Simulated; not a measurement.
# Ta2P3Au: from a guess to a relaxed structure, part 2 of 3

Aim: relax a trial structure of Ta2P3Au and see where it ends.

DFT PBE, scalar-relativistic, plane waves, PAW. The steps go on from the part before.

### 4 Full relaxation

The end of the coarse run is made exact in the group found at a tolerance of 0.06 Å and reduced to its primitive cell.

Contents of input.yaml:

```yaml
crystal:
  lattice:
    - [3.5003674297, 0.0, 0.0]
    - [-1.7501837149, 3.0314071167, 0.0]
    - [0.0, 0.0, 19.7326123947]
  atoms:
    - { symbol: Ta, position: [0.3333333333, 0.6666666667, 0.428699154] }
    - { symbol: Ta, position: [0.6666666667, 0.3333333333, 0.928699154] }
    - { symbol: Ta, position: [0.3333333333, 0.6666666667, 0.071300846] }
    - { symbol: Ta, position: [0.6666666667, 0.3333333333, 0.571300846] }
    - { symbol: P, position: [0.6666666667, 0.3333333333, 0.3464565482] }
    - { symbol: P, position: [0.3333333333, 0.6666666667, 0.8464565482] }
    - { symbol: P, position: [0.3333333333, 0.6666666667, 0.6535434518] }
    - { symbol: P, position: [0.6666666667, 0.3333333333, 0.1535434518] }
    - { symbol: P, position: [0.0, 0.0, 0.5] }
    - { symbol: P, position: [0.0, 0.0, 0.0] }
    - { symbol: Au, position: [0.0, 0.0, 0.75] }
    - { symbol: Au, position: [0.0, 0.0, 0.25] }
basis:
  ecutwfc: 420
kpoints:
  mp_grid: { grid: [12, 12, 2] }
hamiltonian:
  xc: pbe
scf:
  occupations: { method: gaussian, width: 0.01 }
output:
  forces: true
  stress: true
  eigenvalues: true
relax:
  adjacent_minimum: "off"
  f_tol: 0.01
  max_steps: 80
  cell: { stress_tol: 0.05 }
```

Command:

```sh
$ dft run input.yaml --threads 1 --pin off --max-ram 2560MiB --backend cpu --events-out ev --progress --plain --runs-dir out
```

The log of the run:

```text
Warning: RAYON_NUM_THREADS=1 ignored (pool sized by the plan → 1); use --threads N
Engine: dft, aarch64-unknown-linux-gnu
Pseudopotentials: kind: paw
Pseudopotential: Ta, paw, valence charge 13, recommended cutoff 420 eV (normal), Ta.paw
Pseudopotential: P, paw, valence charge 5, recommended cutoff 420 eV (normal), P.paw
Pseudopotential: Au, paw, valence charge 19, recommended cutoff 420 eV (normal), Au.paw
Functional definition: PBE
  parameter kappa = 0.804
  parameter beta = 0.06672455060314922
  exchange = pbe_x(kappa = kappa, mu = beta*pi^2/3)
  correlation = pbe_c(beta = beta)
Crystal: 12 atoms, lattice volume = 209.384 Å³
Basis set: ecut = 420 eV, 4103 PW (Γ), exchange–correlation on 48×48×270 points (8 copies of the dense FFT grid, shifted against one another)
Bands: 72, of which v1, the nominal top of the filled ones, is band 60 counted from 1 (59 counted from 0)
Symmetry: 24 space group operations
Space group: P63/mmc (ITA 194), of the structure as read, at distance tolerance 5.9e-5 Å
k-points: 38 of 288
Non-local potential: Ta, projectors of the file, l = 0: 3, l = 1: 2, l = 2: 2, l = 3: 1
Non-local potential: P, projectors of the file, l = 0: 2, l = 1: 2, l = 2: 2
Non-local potential: Au, projectors of the file, l = 0: 3, l = 1: 2, l = 2: 2, l = 3: 1
PAW form: soft (Blöchl's): semilocal exchange-correlation on the pseudo side does not see the compensation charge
PAW one-centre angular grid: Ta, 590 points (default); XC on 64 Gauss nodes
PAW one-centre angular grid: P, 110 points (default); XC on 64 Gauss nodes
PAW one-centre angular grid: Au, 590 points (default); XC on 64 Gauss nodes
Initial density: superposition of atomic densities (neutral atoms: chi_scale 0, normalization atom), corrected by the library's trained network
Initial wavefunctions: pseudopotential atomic-orbital guess
Functional: x = pbe(κ = 0.804, μ = 0.2195149727645171), c = pbe(β = 0.06672455060314922)
SCF iter   1: F=—  HF=-70564.417877 eV  |F-HF|=—  |Δ(HF+E_count)|=         —  Δρ=6.78e-3  dr2=3.37e-1  ethr=1.77e-3  ⟨swp⟩=7.8  Hψ=11317  notcnv=0  defer=1
preconditioner: auto → Kerker (q_TF=auto, 2.487 Å⁻¹)  [metal: Δε(μ)=0.002 eV  Ē_g=6.430 eV  σ=0.010 eV  W_gap=0.13  n_scr=68 (ndim 8)  ℏωp=21.8 eV  f_vac=0.000  D(μ)=16.07/eV (n_scr^D=178)]
SCF iter   2: F=—  HF=-70564.390296 eV  |F-HF|=—  |Δ(HF+E_count)|=   2.76e-2  Δρ=2.64e-3  dr2=3.05e-2  ethr=2.81e-4  ⟨swp⟩=2.0  Hψ=3387  notcnv=0  defer=118
preconditioner: auto → Resta (q_TF=auto, 2.487 Å⁻¹)  ε∞=12.7  [insulator: Δε(μ)=0.033 eV  Ē_g=6.373 eV  σ=0.010 eV  W_gap=0.58  n_scr=68 (ndim 8)  ℏωp=21.8 eV  f_vac=0.000  D(μ)=13.53/eV (n_scr^D=122)  ε∞_Penn≈12.7]
SCF iter   3: F=—  HF=-70564.387606 eV  |F-HF|=—  |Δ(HF+E_count)|=   2.69e-3  Δρ=9.87e-4  dr2=2.65e-3  ethr=2.54e-5  ⟨swp⟩=2.9  Hψ=3412  notcnv=0  defer=222
SCF iter   4: F=—  HF=-70564.387500 eV  |F-HF|=—  |Δ(HF+E_count)|=   1.07e-4  Δρ=1.96e-4  dr2=9.50e-5  ethr=2.21e-6  ⟨swp⟩=2.0  Hψ=3960  notcnv=0  defer=222
SCF iter   5: F=—  HF=-70564.387669 eV  |F-HF|=—  |Δ(HF+E_count)|=   1.69e-4  Δρ=4.51e-5  dr2=6.43e-6  ethr=7.92e-8  ⟨swp⟩=2.1  Hψ=3923  notcnv=0  defer=222
SCF iter   6: F=—  HF=-70564.387670 eV  |F-HF|=—  |Δ(HF+E_count)|=   1.43e-6  Δρ=1.18e-5  dr2=3.97e-7  ethr=5.35e-9  ⟨swp⟩=2.0  Hψ=3759  notcnv=0  defer=222
SCF iter   7: F=-70564.387670 eV  HF=-70564.387670 eV  |F-HF|=6.64e-9  |Δ(HF+E_count)|=   1.71e-7  Δρ=2.73e-6  dr2=2.01e-8  ethr=8.33e-11  ⟨swp⟩=11.4  Hψ=13096  notcnv=0
SCF 1 converged in 7 iterations: F = -70564.387670 eV  dr2 = 2.01e-8
relax step   1: F+E_penalty+E_count = -70564.38767012 eV  Δ(F+E_penalty+E_count) = +0.000e0 eV  max|allowed force component| = 1.971e-2 eV/Å  Δτ_max = 0.0000 Å  P = +0.157 GPa  Ω = 209.384 Å³  (7 SCF iters, dr2 threshold 1.00e-7 eV, accepted)
Crystal: 12 atoms, lattice volume = 209.780 Å³
Initial density: handed on by an earlier stage of this run
Initial wavefunctions: those handed on with the density
iter 1 solved again at ethr=3.33e-6 eV; its pass at ethr=3.10e-3 eV (dr2=3.99e-3 eV) is discarded
SCF iter   1: F=—  HF=-70564.387903 eV  |F-HF|=—  |Δ(HF+E_count)|=         —  Δρ=4.50e-4  dr2=4.00e-3  ethr=3.33e-6  ⟨swp⟩=3.6  Hψ=8391  notcnv=0  defer=1
preconditioner: auto → Kerker (q_TF=auto, 2.486 Å⁻¹)  [metal: Δε(μ)=0.001 eV  Ē_g=6.351 eV  σ=0.010 eV  W_gap=0.08  n_scr=68 (ndim 8)  ℏωp=21.8 eV  f_vac=0.000  D(μ)=12.57/eV (n_scr^D=122)]
SCF iter   2: F=—  HF=-70564.387667 eV  |F-HF|=—  |Δ(HF+E_count)|=   2.36e-4  Δρ=1.96e-4  dr2=9.69e-4  ethr=3.33e-6  ⟨swp⟩=1.1  Hψ=2739  notcnv=0
SCF iter   3: F=—  HF=-70564.387573 eV  |F-HF|=—  |Δ(HF+E_count)|=   9.40e-5  Δρ=6.66e-5  dr2=1.19e-4  ethr=8.07e-7  ⟨swp⟩=1.9  Hψ=2863  notcnv=0
SCF iter   4: F=—  HF=-70564.387568 eV  |F-HF|=—  |Δ(HF+E_count)|=   5.65e-6  Δρ=3.13e-5  dr2=3.90e-6  ethr=9.94e-8  ⟨swp⟩=2.0  Hψ=3276  notcnv=0
SCF iter   5: F=—  HF=-70564.387693 eV  |F-HF|=—  |Δ(HF+E_count)|=   1.26e-4  Δρ=1.26e-5  dr2=1.13e-6  ethr=3.25e-9  ⟨swp⟩=2.2  Hψ=4009  notcnv=0
SCF iter   6: F=-70564.387693 eV  HF=-70564.387693 eV  |F-HF|=2.90e-9  |Δ(HF+E_count)|=   5.27e-8  Δρ=3.23e-6  dr2=2.49e-8  ethr=5.43e-11  ⟨swp⟩=7.5  Hψ=14015  notcnv=0
SCF 2 converged in 6 iterations: F = -70564.387693 eV  dr2 = 2.49e-8
relax step   2: F+E_penalty+E_count = -70564.38769341 eV  Δ(F+E_penalty+E_count) = -2.330e-5 eV  max|allowed force component| = 4.198e-3 eV/Å  Δτ_max = 0.0014 Å  P = -0.130 GPa  Ω = 209.780 Å³  energy of the carried Pulay correction = -1.042e-4 eV  (6 SCF iters, dr2 threshold 6.51e-8 eV, accepted)
Crystal: 12 atoms, lattice volume = 209.628 Å³
iter 1 solved again at ethr=6.31e-7 eV; its pass at ethr=3.10e-3 eV (dr2=7.57e-4 eV) is discarded
SCF iter   1: F=—  HF=-70564.387711 eV  |F-HF|=—  |Δ(HF+E_count)|=         —  Δρ=1.86e-4  dr2=7.71e-4  ethr=6.31e-7  ⟨swp⟩=2.0  Hψ=7996  notcnv=0
preconditioner: auto → Kerker (q_TF=auto, 2.486 Å⁻¹)  [metal: Δε(μ)=0.009 eV  Ē_g=6.344 eV  σ=0.010 eV  W_gap=0.41  n_scr=68 (ndim 8)  ℏωp=21.8 eV  f_vac=0.000  D(μ)=11.58/eV (n_scr^D=108)]
SCF iter   2: F=—  HF=-70564.387684 eV  |F-HF|=—  |Δ(HF+E_count)|=   2.72e-5  Δρ=7.62e-5  dr2=1.86e-4  ethr=6.31e-7  ⟨swp⟩=1.0  Hψ=2737  notcnv=0
SCF iter   3: F=—  HF=-70564.387672 eV  |F-HF|=—  |Δ(HF+E_count)|=   1.18e-5  Δρ=2.95e-5  dr2=2.69e-5  ethr=1.55e-7  ⟨swp⟩=1.8  Hψ=2815  notcnv=0
SCF iter   4: F=—  HF=-70564.387817 eV  |F-HF|=—  |Δ(HF+E_count)|=   1.45e-4  Δρ=1.32e-5  dr2=6.06e-7  ethr=2.24e-8  ⟨swp⟩=2.0  Hψ=3167  notcnv=0
SCF iter   5: F=—  HF=-70564.387817 eV  |F-HF|=—  |Δ(HF+E_count)|=   2.25e-8  Δρ=5.59e-6  dr2=2.50e-7  ethr=5.95e-11  ⟨swp⟩=9.0  Hψ=13357  notcnv=0
SCF iter   6: F=-70564.387817 eV  HF=-70564.387817 eV  |F-HF|=2.08e-9  |Δ(HF+E_count)|=   1.31e-8  Δρ=1.67e-6  dr2=7.68e-9  ethr=5.95e-11  ⟨swp⟩=3.5  Hψ=9648  notcnv=0
SCF 3 converged in 6 iterations: F = -70564.387817 eV  dr2 = 7.68e-9
relax step   3: F+E_penalty+E_count = -70564.38781690 eV  Δ(F+E_penalty+E_count) = -1.235e-4 eV  max|allowed force component| = 5.441e-3 eV/Å  Δτ_max = 0.0003 Å  P = -0.022 GPa  Ω = 209.628 Å³  energy of the carried Pulay correction = -6.443e-5 eV  (6 SCF iters, dr2 threshold 7.14e-8 eV, accepted)
Initial wavefunctions: pseudopotential atomic-orbital guess (no wavefunctions were taken with the density)
iter 1 solved again at ethr=4.46e-7 eV; its pass at ethr=3.10e-3 eV (dr2=5.36e-4 eV) is discarded
SCF iter   1: F=—  HF=-70564.387649 eV  |F-HF|=—  |Δ(HF+E_count)|=         —  Δρ=7.97e-5  dr2=2.90e-7  ethr=4.46e-7  ⟨swp⟩=4.0  Hψ=19093  notcnv=0
eigensolver tolerance schedule: the retry pair's looser diagonalisation over-reported the residual by 1844.02 of it (diagonalisation noise at 0.36 of the residual, at the tolerance the schedule requests for it); recorded, not acted on — ethr = c·dr2/N_el stays at c = 1.0e-1
preconditioner: auto → Kerker (q_TF=auto, 2.486 Å⁻¹)  [metal: Δε(μ)=0.001 eV  Ē_g=6.347 eV  σ=0.010 eV  W_gap=0.06  n_scr=68 (ndim 8)  ℏωp=21.8 eV  f_vac=0.000  D(μ)=11.90/eV (n_scr^D=110)]
SCF iter   2: F=—  HF=-70564.387868 eV  |F-HF|=—  |Δ(HF+E_count)|=   2.19e-4  Δρ=4.04e-5  dr2=7.29e-8  ethr=2.42e-10  ⟨swp⟩=3.1  Hψ=5693  notcnv=0
SCF iter   3: F=—  HF=-70564.387887 eV  |F-HF|=—  |Δ(HF+E_count)|=   1.91e-5  Δρ=1.51e-6  dr2=1.74e-9  ethr=6.08e-11  ⟨swp⟩=1.0  Hψ=2737  notcnv=0
SCF iter   4: F=—  HF=-70564.387887 eV  |F-HF|=—  |Δ(HF+E_count)|=   2.04e-8  Δρ=2.76e-7  dr2=2.65e-10  ethr=1.45e-12  ⟨swp⟩=2.0  Hψ=3954  notcnv=0
SCF iter   5: F=-70564.387887 eV  HF=-70564.387887 eV  |F-HF|=2.91e-11  |Δ(HF+E_count)|=  1.02e-10  Δρ=1.37e-7  dr2=8.97e-11  ethr=1.00e-12  ⟨swp⟩=5.1  Hψ=9376  notcnv=0
SCF 4 converged in 5 iterations: F = -70564.387887 eV  dr2 = 8.97e-11
relax step   4: F+E_penalty+E_count = -70564.38788708 eV  Δ(F+E_penalty+E_count) = -7.018e-5 eV  max|allowed force component| = 5.437e-3 eV/Å  Δτ_max = 0.0000 Å  P = -0.022 GPa  Ω = 209.628 Å³  stress off target by 3.01e-2 GPa  SCF on the basis re-selected at this cell (its energy is not comparable with the rows above)  (5 SCF iters)
basis re-selected at this cell: Δ(F+E_penalty+E_count) = -7.018e-5 eV, ΔP = +0.000 GPa vs the last step (what re-selecting the basis moved, of the pressure what is left beyond the Pulay correction that the steps carried, after the strain that the cell walked since its last selection, with what the two solves' SCF thresholds leave and, on support functions, any second-order correction that the steps lacked; it is no measure of the basis error at this ecutwfc). This SCF's stress stands 3.01e-2 GPa from its target on what of the cell is left free (relax.cell.stress_tol is 5.00e-2 GPa) and its largest allowed force component is 5.44e-3 eV/Å (relax.f_tol is 1.00e-2 eV/Å): within both
SCF converged after 5 iterations
Free energy (F): -70564.387887 eV
Harris-Foulkes:  -70564.387887 eV  (|F-HF|=2.91e-11)
Internal energy: -70564.387292 eV  (E = F + TS)
E sigma→0 (E₀):  -70564.387590 eV
Entropy (-TS):   -0.000595 eV (-0.050 meV/atom)
Fermi energy:    14.199320 eV
--- Per-component energies (eV) ---
  E_band       = -1125.348393
  E_kinetic    = 3101.670204
  E_local      = -8157.528931  (includes V_loc(G=0)·N_el)
  E_nonlocal   = 410.581958
  E_hartree    = 3238.860915
  E_xc         = -1700.922012
  E_vxc        = -1734.134986  (∫ρ·V_xc dr)
  E_paw        = -56417.827958  (= ΣΔE_a)
  E_vpaw       = -1223.662100  (= ΣTr[D̂ρ^β])
  E_aug_tail   = 0.003505  (compensation charges beyond the density's cutoff)
  E_ewald      = -11039.224972
  E_smearing   = -0.000595  (= −TS)
  E_closure    = 0.000000  (closes the sum)
  Σ components = -70564.387887   (vs F -70564.387887, Δ=0.00e0)
--- Forces (eV/Å), atoms counted from 1 ---
  atom   1  Ta     0.00000000     0.00000000     0.00413355
  atom   2  Ta    -0.00000000    -0.00000000     0.00413355
  atom   3  Ta     0.00000000     0.00000000    -0.00413355
  atom   4  Ta    -0.00000000    -0.00000000    -0.00413355
  atom   5  P      0.00000000    -0.00000000    -0.00543689
  atom   6  P     -0.00000000     0.00000000    -0.00543689
  atom   7  P     -0.00000000     0.00000000     0.00543689
  atom   8  P     -0.00000000    -0.00000000     0.00543689
  atom   9  P     -0.00000000     0.00000000     0.00000000
  atom  10  P      0.00000000    -0.00000000     0.00000000
  atom  11  Au    -0.00000000     0.00000000     0.00000000
  atom  12  Au     0.00000000    -0.00000000     0.00000000
  max |Σ_I F_I| component: 9.25e-17 eV/Å
--- Stress (GPa, compression-positive) ---
       -0.017451       0.000000      -0.000000
        0.000000      -0.017451       0.000000
       -0.000000       0.000000      -0.030141
  P = ⅓ Tr σ = -0.0217 GPa (-0.217 kbar)
--- Band table (eV; the first three rows and the last of 38) ---
  k-point 0: bands = ["-90.6644", "-90.6644", "-54.3881", "-54.3881", "-54.3819", "-54.3819", "-42.1470", "-42.1470", "-42.1212", "-42.1212", "-42.1211", "-42.1211", "-21.0008", "-21.0007", "-20.8696", "-20.8696", "-20.8696", "-20.8696", "-20.8514", "-20.8513", "-20.8508", "-20.8508", "-20.8508", "-20.8508", "0.6134", "0.6548", "2.2721", "2.7607", "2.9675", "3.6013", "6.6255", "7.4834", "8.3254", "9.4938", "9.8540", "9.8540", "9.8829", "9.8829", "10.3136", "10.3136", "10.4055", "10.4055", "10.5254", "10.6221", "10.6716", "10.6716", "10.7396", "10.7396", "11.5144", "12.2541", "12.2541", "12.2711", "12.2711", "12.9297", "13.1964", "13.2696", "13.2696", "13.2911", "13.2911", "13.9101", "15.0543", "15.0543", "15.0598", "15.0598", "15.1933", "15.1933", "15.2030", "15.2030", "15.7097", "15.8095", "17.0894", "17.0894"]
  k-point 1: bands = ["-90.6644", "-90.6644", "-54.3881", "-54.3881", "-54.3819", "-54.3819", "-42.1470", "-42.1470", "-42.1211", "-42.1211", "-42.1211", "-42.1211", "-21.0008", "-21.0008", "-20.8696", "-20.8696", "-20.8696", "-20.8696", "-20.8513", "-20.8513", "-20.8508", "-20.8508", "-20.8508", "-20.8508", "0.6335", "0.6335", "2.4346", "2.4346", "3.3609", "3.3609", "6.9637", "6.9637", "8.9703", "8.9703", "9.8676", "9.8676", "9.8676", "9.8676", "10.3567", "10.3567", "10.3567", "10.3567", "10.5484", "10.5484", "10.7092", "10.7092", "10.7092", "10.7092", "12.1296", "12.1296", "12.2631", "12.2631", "12.2631", "12.2631", "13.2790", "13.2790", "13.2790", "13.2790", "13.7064", "13.7064", "15.0956", "15.0956", "15.0956", "15.0956", "15.1584", "15.1584", "15.1584", "15.1584", "15.7550", "15.7550", "17.1381", "17.1381"]
  k-point 2: bands = ["-90.6644", "-90.6644", "-54.3875", "-54.3875", "-54.3815", "-54.3815", "-42.1469", "-42.1469", "-42.1221", "-42.1221", "-42.1214", "-42.1214", "-20.9976", "-20.9975", "-20.8845", "-20.8845", "-20.8733", "-20.8733", "-20.8621", "-20.8621", "-20.8529", "-20.8529", "-20.8489", "-20.8489", "0.7213", "0.7604", "2.3639", "2.8426", "3.0081", "3.6090", "6.7638", "7.5710", "8.3164", "9.5286", "9.6344", "9.7283", "9.8862", "9.9078", "10.2429", "10.3299", "10.3715", "10.3828", "10.4555", "10.6156", "10.6338", "10.6340", "10.6978", "11.0424", "11.1305", "11.7283", "12.3301", "12.3608", "12.3984", "12.9376", "12.9746", "13.0965", "13.1075", "13.1325", "13.6927", "13.9667", "14.8293", "14.9978", "15.0053", "15.0440", "15.0967", "15.2055", "15.3953", "15.4993", "15.9296", "15.9551", "16.4489", "16.9583"]
  k-point 37: bands = ["-90.6641", "-90.6641", "-54.3776", "-54.3776", "-54.3776", "-54.3776", "-42.1454", "-42.1454", "-42.1311", "-42.1311", "-42.1308", "-42.1308", "-21.0180", "-21.0180", "-20.9992", "-20.9992", "-20.9992", "-20.9992", "-20.9644", "-20.9644", "-20.8753", "-20.8753", "-20.8752", "-20.8752", "2.6532", "2.6532", "4.3432", "4.3432", "4.4012", "4.4012", "7.8430", "7.8430", "7.8788", "7.8788", "8.7861", "8.7861", "9.2537", "9.2537", "9.4443", "9.4443", "9.5591", "9.5591", "9.7656", "9.7656", "10.0988", "10.0988", "10.1681", "10.1681", "11.3373", "11.3373", "11.6254", "11.6254", "12.4753", "12.4753", "12.6652", "12.6652", "13.4955", "13.4955", "13.8001", "13.8001", "14.8403", "14.8403", "14.9985", "14.9985", "15.5140", "15.5140", "16.2828", "16.2828", "16.4925", "16.4925", "17.1860", "17.1860"]
--- Relaxed structure (3 steps of the walk, 3 accepted, 1 SCFs on fresh bases) ---
  F+E_penalty+E_count = -70564.38788708 eV   max|allowed force component| = 5.437e-3 eV/Å   (the final SCF, on the basis selected at the relaxed cell)
  cell:  # Å, volume = 209.6284 Å³
    - [3.5031314039288777, 2.8890283324503967e-11, 0.0]
    - [-1.7515657019894586, 3.0338007885830085, 0.0]
    - [0.0, 0.0, 19.7245257870234]
  atoms:
    - { symbol: Ta, position: [0.33333333333333337, 0.6666666666666667, 0.4287520564181583] }
    - { symbol: Ta, position: [0.6666666666666666, 0.33333333333333337, 0.9287520564181581] }
    - { symbol: Ta, position: [0.33333333333333337, 0.6666666666666667, 0.07124794358184186] }
    - { symbol: Ta, position: [0.6666666666666666, 0.33333333333333337, 0.5712479435818418] }
    - { symbol: P, position: [0.6666666666666666, 0.33333333333333337, 0.3464095795365008] }
    - { symbol: P, position: [0.33333333333333337, 0.6666666666666667, 0.8464095795365008] }
    - { symbol: P, position: [0.33333333333333337, 0.6666666666666667, 0.6535904204634991] }
    - { symbol: P, position: [0.6666666666666666, 0.33333333333333337, 0.15359042046349924] }
    - { symbol: P, position: [-3.0458841205971246e-34, -2.811535501974938e-34, 0.5] }
    - { symbol: P, position: [-2.7359170066108513e-34, -2.718883880883997e-34, 4.578723750978117e-22] }
    - { symbol: Au, position: [-1.0519022030073809e-32, 4.110864189298559e-34, 0.75] }
    - { symbol: Au, position: [1.0857011026707433e-32, -2.6659400984617197e-34, 0.25] }
```

Run time: 3.9 min. Hardware: 1 thread of Arm Neoverse N1, shared host; peak memory 0.72 GiB.

Step by step:

| step | energy from step 1 (eV/cell) | largest force component (eV/Å) | pressure (GPa) | volume (Å³) |
| --- | --- | --- | --- | --- |
| 1 | 0.0000 | 0.0197 | 0.16 | 209.38 |
| 2 | 0.0000 | 0.0042 | -0.13 | 209.78 |
| 3 | -0.0001 | 0.0054 | -0.02 | 209.63 |
| 4 | -0.0002 | 0.0054 | -0.02 | 209.63 |

Step 1 is the start. Step 4 repeats the geometry before it on a plane-wave basis chosen anew for that cell, so its energy need not be comparable with the rows above.

|  | before | after | change |
| --- | --- | --- | --- |
| a (Å) | 3.500 | 3.503 | +0.1 % |
| b (Å) | 3.500 | 3.503 | +0.1 % |
| c (Å) | 19.733 | 19.725 | 0.0 % |
| volume (Å³/atom) | 17.45 | 17.47 | +0.1 % |
| shortest distance (Å) | 2.462 | 2.463 | 0.0 % |
| space group (0.01 Å) | P6_3/mmc | P6_3/mmc | same |

The run keeps the 24 symmetry operations of the start, so it could not have lowered the symmetry.

### 5 Changed: ecutwfc 800 eV, xc pbesol

Contents of input.yaml:

```yaml
crystal:
  lattice:
    - [3.5031314039, 0.0, 0.0]
    - [-1.751565702, 3.0338007886, 0.0]
    - [0.0, 0.0, 19.724525787]
  atoms:
    - { symbol: Ta, position: [0.3333333333, 0.6666666667, 0.4287520564] }
    - { symbol: Ta, position: [0.6666666667, 0.3333333333, 0.9287520564] }
    - { symbol: Ta, position: [0.3333333333, 0.6666666667, 0.0712479436] }
    - { symbol: Ta, position: [0.6666666667, 0.3333333333, 0.5712479436] }
    - { symbol: P, position: [0.6666666667, 0.3333333333, 0.3464095795] }
    - { symbol: P, position: [0.3333333333, 0.6666666667, 0.8464095795] }
    - { symbol: P, position: [0.3333333333, 0.6666666667, 0.6535904205] }
    - { symbol: P, position: [0.6666666667, 0.3333333333, 0.1535904205] }
    - { symbol: P, position: [0.0, 0.0, 0.5] }
    - { symbol: P, position: [0.0, 0.0, 0.0] }
    - { symbol: Au, position: [0.0, 0.0, 0.75] }
    - { symbol: Au, position: [0.0, 0.0, 0.25] }
basis:
  ecutwfc: "800 eV"
kpoints:
  mp_grid: { grid: [12, 12, 2] }
hamiltonian:
  xc: pbesol
scf:
  occupations: { method: gaussian, width: 0.01 }
output:
  forces: true
  eigenvalues: true
  stress: true
```

Command:

```sh
$ dft run input.yaml --threads 1 --pin off --max-ram 2560MiB --backend cpu --events-out ev --progress --plain --runs-dir out
```

The log of the run, shortened:

```text
Warning: RAYON_NUM_THREADS=1 ignored (pool sized by the plan → 1); use --threads N
[...]
Pseudopotentials: kind: paw
Pseudopotential: Ta, paw, valence charge 13, recommended cutoff 420 eV (normal), Ta.paw
Pseudopotential: P, paw, valence charge 5, recommended cutoff 420 eV (normal), P.paw
Pseudopotential: Au, paw, valence charge 19, recommended cutoff 420 eV (normal), Au.paw
Functional definition: PBEsol
[...]
Crystal: 12 atoms, lattice volume = 209.628 Å³
[...]
  atom   5  P     -0.00000000    -0.00000000    -0.06768997
  atom   6  P      0.00000000     0.00000000    -0.06768997
  atom   7  P      0.00000000     0.00000000     0.06768997
  atom   8  P     -0.00000000    -0.00000000     0.06768997
[...]
--- Stress (GPa, compression-positive) ---
       -5.270337       0.000000       0.000000
        0.000000      -5.270337       0.000000
        0.000000       0.000000      -5.272360
  P = ⅓ Tr σ = -5.2710 GPa (-52.710 kbar)
--- Band table (eV; the first three rows and the last of 38) ---
[...]
```

It took 2 min on 1 thread of Arm Neoverse N1, shared host; peak memory 1.3 GiB.

```csv
run,ending,energy change,pressure (GPa),gap (eV),force (eV/Å),cycles,time
step 4,converged,-,0.0,0.00,0.01,-,3.9 min
variant,converged,not comparable,-5.3,0.00,0.10,7,2 min
```

Total energies don't compare across a change of functional; the pressure goes from 0.0 to -5.3 GPa and the largest force goes from 0.01 to 0.10 eV/Å. The cutoff changed too.

[end of part 2 of 3]
